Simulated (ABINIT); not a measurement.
CuO2:

```xyz
6
Lattice="1.4126 -5.2107 0.0000 1.4126 5.2107 0.0000 0.0000 0.0000 4.3434" Properties=species:S:1:pos:R:3 pbc="T T T"
Cu    1.4126    3.4677    3.2576
Cu    1.4126   -3.4677    1.0859
O     1.4126   -3.0115    3.2576
O     1.4126    3.0115    1.0859
O     1.4126   -0.5366    3.2576
O     1.4126    0.5366    1.0859
```

The cell comes from a database or a generator and needn't be the stable form of this composition.

| Quantity | Value |
| --- | --- |
| Program | ABINIT 10.8.3 (patched build) |
| Task | relaxation of cell and atoms |
| Functional | LDA |
| Potentials or basis | JTH PAW LDA v2.0 |
| Cutoff | 707 eV |
| k mesh | 5 × 5 × 3 |
| Occupations | fermi-dirac, width 0.05 eV |
| Spin | no spin polarisation |

At the start: pressure -14.1 GPa; volume 10.66 Å³/atom.

**Question.** How do energy, volume and symmetry change on relaxing?

**Answer.** Over 36 steps the energy falls by 101.1 meV/atom and the volume is 8.76 Å³/atom (-17.8 %); space group Cmcm (No. 63, to 0.05 Å).

The path:
```
step  energy change (eV)  largest force (eV/Å)  pressure (GPa)  volume (Å³)
   1              0.0000                0.9021          -14.09        63.94
   2             -0.1958                0.3581           -6.74        61.22
   3             -0.2464                0.5084            0.36        58.98
   4             -0.2573                0.4599            0.12        58.83
   5             -0.3322                0.3288            1.58        56.35
   6             -0.3520                0.2938            1.08        55.75
   7             -0.4939                0.7250            3.32        53.14
   8             -0.1976                0.7877            6.49        57.64
   9              1.6062                2.2646           44.56        48.16
  10             -0.2398                0.6367          -10.44        59.56
  11             -0.3116                0.4588            2.16        56.98
  12             -0.3426                0.2226           -1.91        57.20
  13             -0.3642                0.1993           -2.22        56.57
  14              1.3795                2.5870           42.28        46.41
  15             -0.3805                0.2193           -1.83        56.07
  16             -0.3972                0.2408           -1.68        55.64
  17             -0.0845                0.9273            5.88        59.87
  18             -0.5078                0.4444            2.97        52.48
  19             -0.4630                0.6376            7.07        50.60
  20             -0.5540                0.3681            0.18        52.63
  21             -0.5708                0.3127           -0.84        52.82
  22             -0.5979                0.1953           -1.62        53.07
  23             -0.6010                0.1487           -1.17        53.03
  24             -0.6035                0.1377           -0.01        52.81
  25             -0.6044                0.1189            0.25        52.72
  26             -0.6062                0.0560            0.44        52.57
  27             -0.6066                0.0386            0.17        52.58
  28             -0.6067                0.0344           -0.04        52.61
  29             -0.6067                0.0281           -0.14        52.62
  30             -0.6068                0.0123           -0.15        52.61
  31             -0.6068                0.0043           -0.06        52.59
  32             -0.6068                0.0018           -0.01        52.58
  33             -0.6068                0.0008            0.00        52.57
  34             -0.6068                0.0006            0.01        52.57
  35             -0.6068                0.0008            0.01        52.57
  36             -0.6068                0.0004            0.00        52.57
```

Final structure:
```
Cu O
1.0
     1.48734   -4.87366    0.00000
     1.48734    4.87366    0.00000
     0.00000    0.00000    3.62639
Cu O
2 4
Direct
  0.15586 0.84414 0.75000
  0.84414 0.15586 0.25000
  0.79331 0.20669 0.75000
  0.20669 0.79331 0.25000
  0.52553 0.47447 0.75000
  0.47447 0.52553 0.25000
```

Caveat: the k mesh is coarse (spacing up to 0.48 Å⁻¹), so the values aren't converged; the volume moved by over 15 %; the run has no spin polarisation; the atomic spheres overlap.

Time and hardware: the LDA cell relaxation behind this (6 atoms in its input) took 17 min of wall time on 4 MPI ranks of AMD EPYC 9R45 (Zen 5). The command was `mpirun --bind-to none -np 4 abinit run.abi > log 2>&1`. The host was shared with other jobs.
